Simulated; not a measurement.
# NbAl2B3: what a guessed cell relaxes into, part 2 of 2

The task: take a trial cell of NbAl2B3 to zero force and stress.

DFT PBE, scalar-relativistic, plane waves, PAW.

### Step 4. Spin check on a coarse mesh

input.yaml reads:

```yaml
crystal:
  lattice:
    - [3.4100157187, 0.0, 0.0]
    - [-1.7050078594, 2.9531602397, 0.0]
    - [0.0, 0.0, 7.5688033392]
  atoms:
    - { symbol: Al, position: [0.6666666667, 0.3333333333, 0.7796411755] }
    - { symbol: Al, position: [0.6666666667, 0.3333333333, 0.2203588245] }
    - { symbol: Nb, position: [0.0, 0.0, 0.5], spin: 1.0 }
    - { symbol: B, position: [0.0, 0.0, 0.0] }
    - { symbol: B, position: [0.3333333333, 0.6666666667, 0.5] }
    - { symbol: B, position: [0.3333333333, 0.6666666667, 0.0] }
basis:
  ecutwfc: 420
kpoints:
  mp_grid: { grid: [6, 6, 2] }
hamiltonian:
  xc: pbe
scf:
  occupations: { method: gaussian, width: 0.1 }
  lower_state_search: "off"
output:
  forces: true
  stress: true
  eigenvalues: true
  populations: true
magnetization:
  spin_polarized: true
```

Run with:

```bash
$ dft run input.yaml --threads 1 --pin off --max-ram 2560MiB --backend cpu --events-out ev --progress --plain --runs-dir out
```

The log of the run, cut to the lines that bear on the results:

```text
[...]
SCF converged after 16 iterations
Magnetization: -0.0000 μB (14.0000 up, 14.0000 down)
Absolute magnetization: 0.0000 μB (∫|ρ↑−ρ↓|, with the PAW one-centre terms)
Spin contamination: 0.0000 ħ² per cell (⟨S²⟩ above its minimum at these occupations)
[...]
        0.000000       0.000000      -0.110282
  P = ⅓ Tr σ = -0.0290 GPa (-0.290 kbar)
--- Band table (eV; the first three rows and the last of 28) ---
[... band rows left out ...]
[...]
--- Löwdin populations: 6 sites ---
  site symbol       q [e]    m [muB]
     0     Al      2.3633    -0.0000
     1     Al      2.3633    -0.0000
     2     Nb     12.8371    -0.0000
     3      B      3.3538     0.0000
     4      B      3.4983     0.0000
     5      B      3.4676    -0.0000
  spilling = 0.004164 (of n_electrons = 28.000000)
```

It took 3.8 s on 1 thread of Intel Xeon 6975P-C (Granite Rapids), shared host; peak memory 0.38 GiB.

By site:

| atom | Löwdin electrons |
| --- | --- |
| Al1 | 2.36 |
| Al2 | 2.36 |
| Nb3 | 12.84 |
| B4 | 3.35 |
| B5 | 3.50 |
| B6 | 3.47 |

The same cell is solved with trial moments on Nb. The largest site moment that stays is 0.00 μB and the cell's total 0.00 μB. The workflow keeps spin only above 0.25 μB on a site, so the next run goes without spin.

### Step 5. Final relaxation

The end of the coarse run is made exact in the group found at a tolerance of 0.06 Å and reduced to its primitive cell.

input.yaml reads:

```yaml
crystal:
  lattice:
    - [3.4100157187, 0.0, 0.0]
    - [-1.7050078594, 2.9531602397, 0.0]
    - [0.0, 0.0, 7.5688033392]
  atoms:
    - { symbol: Al, position: [0.6666666667, 0.3333333333, 0.7796411755] }
    - { symbol: Al, position: [0.6666666667, 0.3333333333, 0.2203588245] }
    - { symbol: Nb, position: [0.0, 0.0, 0.5] }
    - { symbol: B, position: [0.0, 0.0, 0.0] }
    - { symbol: B, position: [0.3333333333, 0.6666666667, 0.5] }
    - { symbol: B, position: [0.3333333333, 0.6666666667, 0.0] }
basis:
  ecutwfc: 420
kpoints:
  mp_grid: { grid: [12, 12, 6] }
hamiltonian:
  xc: pbe
scf:
  occupations: { method: gaussian, width: 0.1 }
output:
  forces: true
  stress: true
  eigenvalues: true
  write_density: true
  write_potential: true
  elf: true
  volumetric_format: npy
relax:
  adjacent_minimum: "off"
  f_tol: 0.01
  max_steps: 80
  cell: { stress_tol: 0.05 }
```

Run with:

```bash
$ dft run input.yaml --threads 1 --pin off --max-ram 2560MiB --backend cpu --events-out ev --progress --plain --runs-dir out
```

The log of the run:

```text
Warning: RAYON_NUM_THREADS=1 ignored (pool sized by the plan → 1); use --threads N
Engine: dft, x86_64-unknown-linux-gnu
Pseudopotentials: kind: paw
Pseudopotential: Al, paw, valence charge 3, recommended cutoff 420 eV (normal), Al.paw
Pseudopotential: Nb, paw, valence charge 13, recommended cutoff 420 eV (normal), Nb.paw
Pseudopotential: B, paw, valence charge 3, recommended cutoff 420 eV (normal), B.paw
Functional definition: PBE
  parameter kappa = 0.804
  parameter beta = 0.06672455060314922
  exchange = pbe_x(kappa = kappa, mu = beta*pi^2/3)
  correlation = pbe_c(beta = beta)
Crystal: 6 atoms, lattice volume = 76.220 Å³
Basis set: ecut = 420 eV, 1477 PW (Γ), exchange–correlation on 48×48×108 points (8 copies of the dense FFT grid, shifted against one another)
Bands: 20, of which v1, the nominal top of the filled ones, is band 14 counted from 1 (13 counted from 0)
Symmetry: 12 space group operations
Space group: P-6m2 (ITA 187), of the structure as read, at distance tolerance 4.2e-5 Å
k-points: 76 of 864 (time reversal used)
Non-local potential: Al, projectors of the file, l = 0: 2, l = 1: 2, l = 2: 1
Non-local potential: Nb, projectors of the file, l = 0: 3, l = 1: 2, l = 2: 2, l = 3: 1
Non-local potential: B, projectors of the file, l = 0: 2, l = 1: 2, l = 2: 1
PAW form: soft (Blöchl's): semilocal exchange-correlation on the pseudo side does not see the compensation charge
PAW one-centre angular grid: Al, 110 points (default); XC on 64 Gauss nodes
PAW one-centre angular grid: Nb, 590 points (default); XC on 64 Gauss nodes
PAW one-centre angular grid: B, 110 points (default); XC on 64 Gauss nodes
Initial density: superposition of atomic densities (neutral atoms: chi_scale 0, normalization atom), corrected by the library's trained network
Initial wavefunctions: pseudopotential atomic-orbital guess
Functional: x = pbe(κ = 0.804, μ = 0.2195149727645171), c = pbe(β = 0.06672455060314922)
SCF iter   1: F=—  HF=-6091.353682 eV  |F-HF|=—  |Δ(HF+E_count)|=         —  Δρ=9.10e-3  dr2=3.81e-1  ethr=1.77e-3  ⟨swp⟩=5.8  Hψ=8008  notcnv=0
preconditioner: auto → Kerker (q_TF=auto, 2.309 Å⁻¹)  [metal: Δε(μ)=0.030 eV  Ē_g=7.043 eV  σ=0.100 eV  W_gap=0.17  n_scr=22 (ndim 8)  ℏωp=19.0 eV  f_vac=0.000  D(μ)=1.67/eV (n_scr^D=4)]
SCF iter   2: F=—  HF=-6091.314018 eV  |F-HF|=—  |Δ(HF+E_count)|=   3.97e-2  Δρ=5.17e-3  dr2=1.14e-1  ethr=1.36e-3  ⟨swp⟩=1.0  Hψ=2128  notcnv=0
SCF iter   3: F=—  HF=-6091.295464 eV  |F-HF|=—  |Δ(HF+E_count)|=   1.86e-2  Δρ=1.84e-3  dr2=8.70e-3  ethr=4.07e-4  ⟨swp⟩=1.9  Hψ=1705  notcnv=0
SCF iter   4: F=—  HF=-6091.293712 eV  |F-HF|=—  |Δ(HF+E_count)|=   1.75e-3  Δρ=6.87e-4  dr2=9.94e-4  ethr=3.11e-5  ⟨swp⟩=2.1  Hψ=2060  notcnv=0  defer=26
SCF iter   5: F=—  HF=-6091.293454 eV  |F-HF|=—  |Δ(HF+E_count)|=   2.59e-4  Δρ=2.09e-4  dr2=8.46e-5  ethr=3.55e-6  ⟨swp⟩=2.2  Hψ=2165  notcnv=0  defer=38
SCF iter   6: F=—  HF=-6091.293474 eV  |F-HF|=—  |Δ(HF+E_count)|=   2.01e-5  Δρ=6.44e-5  dr2=7.74e-6  ethr=3.02e-7  ⟨swp⟩=2.1  Hψ=1995  notcnv=0  defer=71
SCF iter   7: F=—  HF=-6091.293472 eV  |F-HF|=—  |Δ(HF+E_count)|=   1.39e-6  Δρ=1.44e-5  dr2=2.52e-7  ethr=2.77e-8  ⟨swp⟩=2.4  Hψ=2089  notcnv=0  defer=71
SCF iter   8: F=-6091.293472 eV  HF=-6091.293472 eV  |F-HF|=1.49e-8  |Δ(HF+E_count)|=   5.01e-8  Δρ=4.82e-6  dr2=2.49e-8  ethr=3.57e-10  ⟨swp⟩=12.1  Hψ=9487  notcnv=0
SCF 1 converged in 8 iterations: F = -6091.293472 eV  dr2 = 2.49e-8
relax step   1: F+E_penalty+E_count = -6091.29347240 eV  Δ(F+E_penalty+E_count) = +0.000e0 eV  max|allowed force component| = 1.531e-3 eV/Å  Δτ_max = 0.0000 Å  P = -0.214 GPa  Ω = 76.220 Å³  (8 SCF iters, dr2 threshold 1.00e-7 eV, accepted)
Crystal: 6 atoms, lattice volume = 76.411 Å³
Initial density: handed on by an earlier stage of this run
Initial wavefunctions: those handed on with the density
iter 1 solved again at ethr=1.04e-5 eV; its pass at ethr=3.10e-3 eV (dr2=2.92e-3 eV) is discarded
SCF iter   1: F=—  HF=-6091.294248 eV  |F-HF|=—  |Δ(HF+E_count)|=         —  Δρ=7.77e-4  dr2=2.74e-3  ethr=1.04e-5  ⟨swp⟩=2.0  Hψ=8609  notcnv=0
preconditioner: auto → Kerker (q_TF=auto, 2.308 Å⁻¹)  [metal: Δε(μ)=0.034 eV  Ē_g=7.012 eV  σ=0.100 eV  W_gap=0.19  n_scr=22 (ndim 8)  ℏωp=19.0 eV  f_vac=0.000  D(μ)=2.31/eV (n_scr^D=22)]
SCF iter   2: F=—  HF=-6091.294001 eV  |F-HF|=—  |Δ(HF+E_count)|=   2.47e-4  Δρ=3.65e-4  dr2=5.23e-4  ethr=9.79e-6  ⟨swp⟩=1.0  Hψ=1521  notcnv=0
SCF iter   3: F=—  HF=-6091.293954 eV  |F-HF|=—  |Δ(HF+E_count)|=   4.67e-5  Δρ=1.90e-4  dr2=1.34e-4  ethr=1.87e-6  ⟨swp⟩=1.3  Hψ=1573  notcnv=0
SCF iter   4: F=—  HF=-6091.293931 eV  |F-HF|=—  |Δ(HF+E_count)|=   2.37e-5  Δρ=7.61e-5  dr2=1.06e-5  ethr=4.77e-7  ⟨swp⟩=2.0  Hψ=1926  notcnv=0
SCF iter   5: F=—  HF=-6091.293927 eV  |F-HF|=—  |Δ(HF+E_count)|=   3.61e-6  Δρ=2.59e-5  dr2=6.49e-7  ethr=3.80e-8  ⟨swp⟩=2.0  Hψ=2152  notcnv=0
SCF iter   6: F=-6091.293927 eV  HF=-6091.293927 eV  |F-HF|=7.38e-8  |Δ(HF+E_count)|=   1.16e-7  Δρ=8.99e-6  dr2=9.38e-8  ethr=2.14e-9  ⟨swp⟩=9.1  Hψ=10148  notcnv=0
SCF 2 converged in 6 iterations: F = -6091.293927 eV  dr2 = 9.38e-8
relax step   2: F+E_penalty+E_count = -6091.29392687 eV  Δ(F+E_penalty+E_count) = -4.545e-4 eV  max|allowed force component| = 1.241e-2 eV/Å  Δτ_max = 0.0015 Å  P = -0.201 GPa  Ω = 76.411 Å³  energy of the carried Pulay correction = -1.593e-4 eV  (6 SCF iters, dr2 threshold 6.00e-7 eV, accepted)
Crystal: 6 atoms, lattice volume = 76.279 Å³
iter 1 solved again at ethr=1.74e-6 eV; its pass at ethr=3.10e-3 eV (dr2=4.88e-4 eV) is discarded
SCF iter   1: F=—  HF=-6091.294321 eV  |F-HF|=—  |Δ(HF+E_count)|=         —  Δρ=2.86e-4  dr2=4.69e-4  ethr=1.74e-6  ⟨swp⟩=2.2  Hψ=8349  notcnv=0
preconditioner: auto → Kerker (q_TF=auto, 2.309 Å⁻¹)  [metal: Δε(μ)=0.039 eV  Ē_g=7.019 eV  σ=0.100 eV  W_gap=0.21  n_scr=22 (ndim 8)  ℏωp=19.0 eV  f_vac=0.000  D(μ)=2.25/eV (n_scr^D=22)]
SCF iter   2: F=—  HF=-6091.294310 eV  |F-HF|=—  |Δ(HF+E_count)|=   1.09e-5  Δρ=1.30e-4  dr2=8.17e-5  ethr=1.68e-6  ⟨swp⟩=1.0  Hψ=1520  notcnv=0
SCF iter   3: F=—  HF=-6091.294299 eV  |F-HF|=—  |Δ(HF+E_count)|=   1.09e-5  Δρ=6.42e-5  dr2=1.78e-5  ethr=2.92e-7  ⟨swp⟩=1.0  Hψ=1520  notcnv=0
SCF iter   4: F=—  HF=-6091.294296 eV  |F-HF|=—  |Δ(HF+E_count)|=   2.99e-6  Δρ=3.15e-5  dr2=1.58e-6  ethr=6.35e-8  ⟨swp⟩=2.1  Hψ=1832  notcnv=0
SCF iter   5: F=-6091.294296 eV  HF=-6091.294296 eV  |F-HF|=5.27e-8  |Δ(HF+E_count)|=   5.18e-7  Δρ=1.01e-5  dr2=1.11e-7  ethr=2.08e-9  ⟨swp⟩=9.1  Hψ=10212  notcnv=0
SCF 3 converged in 5 iterations: F = -6091.294296 eV  dr2 = 1.11e-7
relax step   3: F+E_penalty+E_count = -6091.29429558 eV  Δ(F+E_penalty+E_count) = -3.687e-4 eV  max|allowed force component| = 8.721e-3 eV/Å  Δτ_max = 0.0004 Å  P = -0.090 GPa  Ω = 76.279 Å³  energy of the carried Pulay correction = -5.527e-5 eV  (5 SCF iters, dr2 threshold 5.83e-7 eV, accepted)
Crystal: 6 atoms, lattice volume = 76.272 Å³
iter 1 solved again at ethr=1.03e-7 eV; its pass at ethr=3.10e-3 eV (dr2=2.87e-5 eV) is discarded
SCF iter   1: F=—  HF=-6091.294271 eV  |F-HF|=—  |Δ(HF+E_count)|=         —  Δρ=1.42e-4  dr2=2.85e-5  ethr=1.03e-7  ⟨swp⟩=1.7  Hψ=7375  notcnv=0
preconditioner: auto → Kerker (q_TF=auto, 2.309 Å⁻¹)  [metal: Δε(μ)=0.038 eV  Ē_g=7.018 eV  σ=0.100 eV  W_gap=0.21  n_scr=22 (ndim 8)  ℏωp=19.0 eV  f_vac=0.000  D(μ)=2.23/eV (n_scr^D=22)]
SCF iter   2: F=—  HF=-6091.294292 eV  |F-HF|=—  |Δ(HF+E_count)|=   2.07e-5  Δρ=6.73e-5  dr2=3.80e-6  ethr=1.02e-7  ⟨swp⟩=1.7  Hψ=1602  notcnv=0
SCF iter   3: F=—  HF=-6091.294291 eV  |F-HF|=—  |Δ(HF+E_count)|=   1.22e-6  Δρ=2.66e-5  dr2=6.71e-7  ethr=1.36e-8  ⟨swp⟩=1.0  Hψ=1520  notcnv=0
SCF iter   4: F=—  HF=-6091.294291 eV  |F-HF|=—  |Δ(HF+E_count)|=   1.66e-7  Δρ=5.05e-6  dr2=4.38e-8  ethr=2.40e-9  ⟨swp⟩=2.7  Hψ=2268  notcnv=0
SCF iter   5: F=-6091.294291 eV  HF=-6091.294291 eV  |F-HF|=5.47e-9  |Δ(HF+E_count)|=   8.97e-9  Δρ=1.48e-6  dr2=6.41e-9  ethr=8.81e-11  ⟨swp⟩=7.0  Hψ=7341  notcnv=0
SCF 4 converged in 5 iterations: F = -6091.294291 eV  dr2 = 6.41e-9
relax step   4: F+E_penalty+E_count = -6091.29429056 eV  Δ(F+E_penalty+E_count) = +5.021e-6 eV  max|allowed force component| = 1.494e-2 eV/Å  Δτ_max = 0.0025 Å  P = -0.091 GPa  Ω = 76.272 Å³  energy of the carried Pulay correction = -5.018e-5 eV  (5 SCF iters, dr2 threshold 2.47e-8 eV, rejected (line search))
Crystal: 6 atoms, lattice volume = 76.233 Å³
iter 1 solved again at ethr=1.47e-7 eV; its pass at ethr=3.10e-3 eV (dr2=4.12e-5 eV) is discarded
SCF iter   1: F=—  HF=-6091.294331 eV  |F-HF|=—  |Δ(HF+E_count)|=         —  Δρ=1.13e-4  dr2=4.14e-5  ethr=1.47e-7  ⟨swp⟩=1.0  Hψ=7247  notcnv=0
preconditioner: auto → Kerker (q_TF=auto, 2.309 Å⁻¹)  [metal: Δε(μ)=0.035 eV  Ē_g=7.021 eV  σ=0.100 eV  W_gap=0.19  n_scr=22 (ndim 8)  ℏωp=19.0 eV  f_vac=0.000  D(μ)=2.24/eV (n_scr^D=22)]
SCF iter   2: F=—  HF=-6091.294355 eV  |F-HF|=—  |Δ(HF+E_count)|=   2.35e-5  Δρ=4.80e-5  dr2=5.21e-6  ethr=1.47e-7  ⟨swp⟩=1.0  Hψ=1520  notcnv=0
SCF iter   3: F=—  HF=-6091.294355 eV  |F-HF|=—  |Δ(HF+E_count)|=   2.24e-7  Δρ=1.80e-5  dr2=4.92e-7  ethr=1.86e-8  ⟨swp⟩=1.0  Hψ=1523  notcnv=0
SCF iter   4: F=—  HF=-6091.294354 eV  |F-HF|=—  |Δ(HF+E_count)|=   6.58e-7  Δρ=4.64e-6  dr2=2.42e-8  ethr=1.76e-9  ⟨swp⟩=2.4  Hψ=2206  notcnv=0
SCF iter   5: F=—  HF=-6091.294354 eV  |F-HF|=—  |Δ(HF+E_count)|=   6.19e-9  Δρ=1.48e-6  dr2=1.80e-9  ethr=8.66e-11  ⟨swp⟩=2.3  Hψ=2230  notcnv=0
SCF iter   6: F=-6091.294354 eV  HF=-6091.294354 eV  |F-HF|=2.91e-11  |Δ(HF+E_count)|=  1.18e-10  Δρ=2.49e-7  dr2=5.58e-11  ethr=1.00e-12  ⟨swp⟩=4.2  Hψ=7238  notcnv=0
SCF 5 converged in 6 iterations: F = -6091.294354 eV  dr2 = 5.58e-11
relax step   5: F+E_penalty+E_count = -6091.29435398 eV  Δ(F+E_penalty+E_count) = -5.840e-5 eV  max|allowed force component| = 3.761e-4 eV/Å  Δτ_max = 0.0010 Å  P = -0.020 GPa  Ω = 76.233 Å³  energy of the carried Pulay correction = -2.079e-5 eV  (6 SCF iters, accepted)
Initial wavefunctions: pseudopotential atomic-orbital guess (no wavefunctions were taken with the density)
iter 1 solved again at ethr=4.01e-8 eV; its pass at ethr=3.10e-3 eV (dr2=1.12e-5 eV) is discarded
SCF iter   1: F=—  HF=-6091.294342 eV  |F-HF|=—  |Δ(HF+E_count)|=         —  Δρ=7.05e-6  dr2=6.11e-9  ethr=4.01e-8  ⟨swp⟩=3.2  Hψ=11692  notcnv=0
preconditioner: auto → Kerker (q_TF=auto, 2.309 Å⁻¹)  [metal: Δε(μ)=0.036 eV  Ē_g=7.021 eV  σ=0.100 eV  W_gap=0.19  n_scr=22 (ndim 8)  ℏωp=19.0 eV  f_vac=0.000  D(μ)=2.24/eV (n_scr^D=22)]
SCF iter   2: F=—  HF=-6091.294370 eV  |F-HF|=—  |Δ(HF+E_count)|=   2.83e-5  Δρ=3.79e-6  dr2=1.66e-9  ethr=2.18e-11  ⟨swp⟩=2.9  Hψ=2830  notcnv=0
SCF iter   3: F=—  HF=-6091.294370 eV  |F-HF|=—  |Δ(HF+E_count)|=   7.21e-9  Δρ=1.64e-6  dr2=2.43e-10  ethr=5.92e-12  ⟨swp⟩=2.9  Hψ=2314  notcnv=0
SCF iter   4: F=-6091.294370 eV  HF=-6091.294370 eV  |F-HF|=1.44e-10  |Δ(HF+E_count)|=   1.56e-9  Δρ=4.97e-7  dr2=2.72e-11  ethr=1.00e-12  ⟨swp⟩=6.7  Hψ=6884  notcnv=0
SCF 6 converged in 4 iterations: F = -6091.294370 eV  dr2 = 2.72e-11
relax step   6: F+E_penalty+E_count = -6091.29437025 eV  Δ(F+E_penalty+E_count) = -1.627e-5 eV  max|allowed force component| = 3.560e-4 eV/Å  Δτ_max = 0.0000 Å  P = -0.019 GPa  Ω = 76.233 Å³  stress off target by 2.93e-2 GPa  SCF on the basis re-selected at this cell (its energy is not comparable with the rows above)  (4 SCF iters)
basis re-selected at this cell: Δ(F+E_penalty+E_count) = -1.627e-5 eV, ΔP = +0.000 GPa vs the last step (what re-selecting the basis moved, of the pressure what is left beyond the Pulay correction that the steps carried, after the strain that the cell walked since its last selection, with what the two solves' SCF thresholds leave and, on support functions, any second-order correction that the steps lacked; it is no measure of the basis error at this ecutwfc). This SCF's stress stands 2.93e-2 GPa from its target on what of the cell is left free (relax.cell.stress_tol is 5.00e-2 GPa) and its largest allowed force component is 3.56e-4 eV/Å (relax.f_tol is 1.00e-2 eV/Å): within both
SCF converged after 4 iterations
Free energy (F): -6091.294370 eV
Harris-Foulkes:  -6091.294370 eV  (|F-HF|=1.44e-10)
Internal energy: -6091.283170 eV  (E = F + TS)
E sigma→0 (E₀):  -6091.288770 eV
Entropy (-TS):   -0.011201 eV (-1.867 meV/atom)
Fermi energy:    10.496002 eV
--- Per-component energies (eV) ---
  E_band       = -90.244496
  E_kinetic    = 583.208123
  E_local      = -1543.592711  (includes V_loc(G=0)·N_el)
  E_nonlocal   = 176.841406
  E_hartree    = 599.957927
  E_xc         = -349.675008
  E_vxc        = -383.205936  (∫ρ·V_xc dr)
  E_paw        = -4243.913143  (= ΣΔE_a)
  E_vpaw       = -123.411170  (= ΣTr[D̂ρ^β])
  E_aug_tail   = -0.000006  (compensation charges beyond the density's cutoff)
  E_ewald      = -1314.109758
  E_smearing   = -0.011201  (= −TS)
  E_closure    = 0.000000  (closes the sum)
  Σ components = -6091.294370   (vs F -6091.294370, Δ=0.00e0)
--- Forces (eV/Å), atoms counted from 1 ---
  atom   1  Al    -0.00000000    -0.00000000    -0.00035597
  atom   2  Al     0.00000000    -0.00000000     0.00035597
  atom   3  Nb     0.00000000     0.00000000     0.00000000
  atom   4  B      0.00000000     0.00000000     0.00000000
  atom   5  B      0.00000000     0.00000000     0.00000000
  atom   6  B     -0.00000000    -0.00000000     0.00000000
  max |Σ_I F_I| component: 4.63e-17 eV/Å
--- Stress (GPa, compression-positive) ---
       -0.029300       0.000000       0.000000
        0.000000      -0.029300       0.000000
        0.000000       0.000000       0.000239
  P = ⅓ Tr σ = -0.0195 GPa (-0.195 kbar)
--- Band table (eV; the first three rows and the last of 76) ---
  k-point 0: bands = ["-43.6243", "-19.8376", "-19.8325", "-19.8325", "-2.3411", "1.6343", "2.2620", "6.8674", "6.8674", "7.1324", "7.9340", "8.9881", "8.9881", "11.7634", "11.7634", "12.8496", "12.8496", "14.2484", "14.9791", "15.4666"]
  k-point 1: bands = ["-43.6243", "-19.8376", "-19.8325", "-19.8325", "-2.3285", "1.3313", "2.6813", "6.5675", "6.8678", "6.8678", "8.4596", "8.9839", "8.9839", "11.7656", "11.7656", "12.8633", "12.8633", "14.2547", "14.3951", "15.7860"]
  k-point 2: bands = ["-43.6243", "-19.8376", "-19.8325", "-19.8325", "-2.3026", "1.0056", "3.3188", "5.8037", "6.8688", "6.8688", "8.9758", "8.9758", "9.0902", "11.7693", "11.7693", "12.8927", "12.8927", "13.6731", "14.3671", "15.8981"]
  k-point 75: bands = ["-43.5911", "-20.1011", "-20.0982", "-19.7737", "2.1383", "2.1968", "2.9693", "4.6490", "6.5933", "6.7601", "6.8370", "7.6767", "8.1389", "9.1222", "10.5431", "11.7278", "11.7302", "12.2175", "14.4463", "14.5847"]
--- Relaxed structure (5 steps of the walk, 4 accepted, 1 SCFs on fresh bases) ---
  F+E_penalty+E_count = -6091.29437025 eV   max|allowed force component| = 3.560e-4 eV/Å   (the final SCF, on the basis selected at the relaxed cell)
  cell:  # Å, volume = 76.2333 Å³
    - [3.4045882309154383, 2.8821594719315456e-11, 0.0]
    - [-1.7022941154826794, 2.948459897383879, 0.0]
    - [0.0, 0.0, 7.594253221950015]
  atoms:
    - { symbol: Al, position: [0.6666666666666665, 0.33333333333333326, 0.7799170402701217] }
    - { symbol: Al, position: [0.6666666666666665, 0.33333333333333326, 0.22008295972987812] }
    - { symbol: Nb, position: [2.899076333218272e-35, 8.894723749252694e-34, 0.4999999999999999] }
    - { symbol: B, position: [6.757663465993744e-35, -5.0180009746375245e-34, 1.193718174344961e-21] }
    - { symbol: B, position: [0.33333333333333326, 0.6666666666666665, 0.4999999999999999] }
    - { symbol: B, position: [0.33333333333333326, 0.6666666666666665, 1.193718174344961e-21] }
```

Run time: 34 s. Hardware: 1 thread of Intel Xeon 6975P-C (Granite Rapids), shared host; peak memory 0.46 GiB.

The steps of the relaxation:

```csv
step,energy from step 1 (eV/cell),largest force component (eV/Å),pressure (GPa),volume (Å³)
1,0.0000,0.0015,-0.21,76.22
2,-0.0005,0.0124,-0.20,76.41
3,-0.0008,0.0087,-0.09,76.28
4,-0.0008,0.0149,-0.09,76.27
5,-0.0009,0.0004,-0.02,76.23
6,-0.0009,0.0004,-0.02,76.23
```

Step 1 is the start. Step 6 repeats the geometry before it on a plane-wave basis chosen anew for that cell, so its energy need not be comparable with the rows above. Step 4 was tried and not accepted.

|  | before | after | change |
| --- | --- | --- | --- |
| a (Å) | 3.410 | 3.405 | -0.2 % |
| b (Å) | 3.410 | 3.405 | -0.2 % |
| c (Å) | 7.569 | 7.594 | +0.3 % |
| volume (Å³/atom) | 12.70 | 12.71 | 0.0 % |
| shortest distance (Å) | 1.969 | 1.966 | -0.2 % |
| space group (0.01 Å) | P-6m2 | P-6m2 | same |

The run keeps the 12 symmetry operations of the start, so it could not have lowered the symmetry.

Density in a lattice plane of the grid's cell (edges 3.40 and 7.59 Å, at 0.000 of the third edge), which holds Nb and B.

Ten even steps from '0' (0.13 e/Å³) to '9' (5.12 e/Å³):
```
0000000000
0000000000
0000000000
0000000000
0000000000
0000000000
0000000000
3200000002
9830000038
8951000159
9830000038
3200000002
0000000000
0000000000
0000000000
0000000000
0000000000
0000000000
0000000000
0000000000
```
Columns run along the first of these edges and rows up along the second, over one cell in 10 and 20 even steps from the bottom left corner. Atoms in the plane (fractional): Nb at (0.00, 0.50), B at (0.00, 0.00).

ELF in the same plane.

Ten even steps from '0' (0.02) to '9' (0.75):
```
1499767994
6787777787
5556666655
3345555543
4456656654
4456777654
4324676423
9732686237
8973696379
0794797497
8973696379
9732686237
4324676423
4456777654
4456656654
3345555543
5556666655
6787777787
1499767994
0299767992
```
Columns run along the first of these edges and rows up along the second, over one cell in 10 and 20 even steps from the bottom left corner. Atoms in the plane (fractional): Nb at (0.00, 0.50), B at (0.00, 0.00).

Both are smooth fields of the valence electrons: close to the nuclei they are not physical.

Outside the cores ELF peaks at 0.89 on the B–B line, 1.0 Å from B; 0.80 beside B, off the lines to its neighbours, 0.8 Å from B; 0.71 on the Al–B line, 1.0 Å from Al.

### Step 6. Outcome

What follows sums up all 2 parts. Changes of volume or cell count from the first structure of part 1.

```
                              quantity                                                                       value
symmetry at the end (tolerance 0.05 Å)                                                 space group P-6m2 (No. 187)
                     conventional cell  a = 3.405 Å, b = 3.405 Å, c = 7.594 Å, α = 90.00°, β = 90.00°, γ = 120.00°
                                volume                                                               12.71 Å³/atom
              energy over the elements                                                               +0.62 eV/atom
                       gap on the mesh                                                                none (metal)
```

What this shows: The space group P-6m2 (No. 187) is kept, and the volume per atom shrinks by 9.5 % from the first guess. The formation energy is positive, so the separate elements lie lower. No finished test with a distortion of lower symmetry is shown, so the end may be a saddle point. Other magnetic orders were not searched.
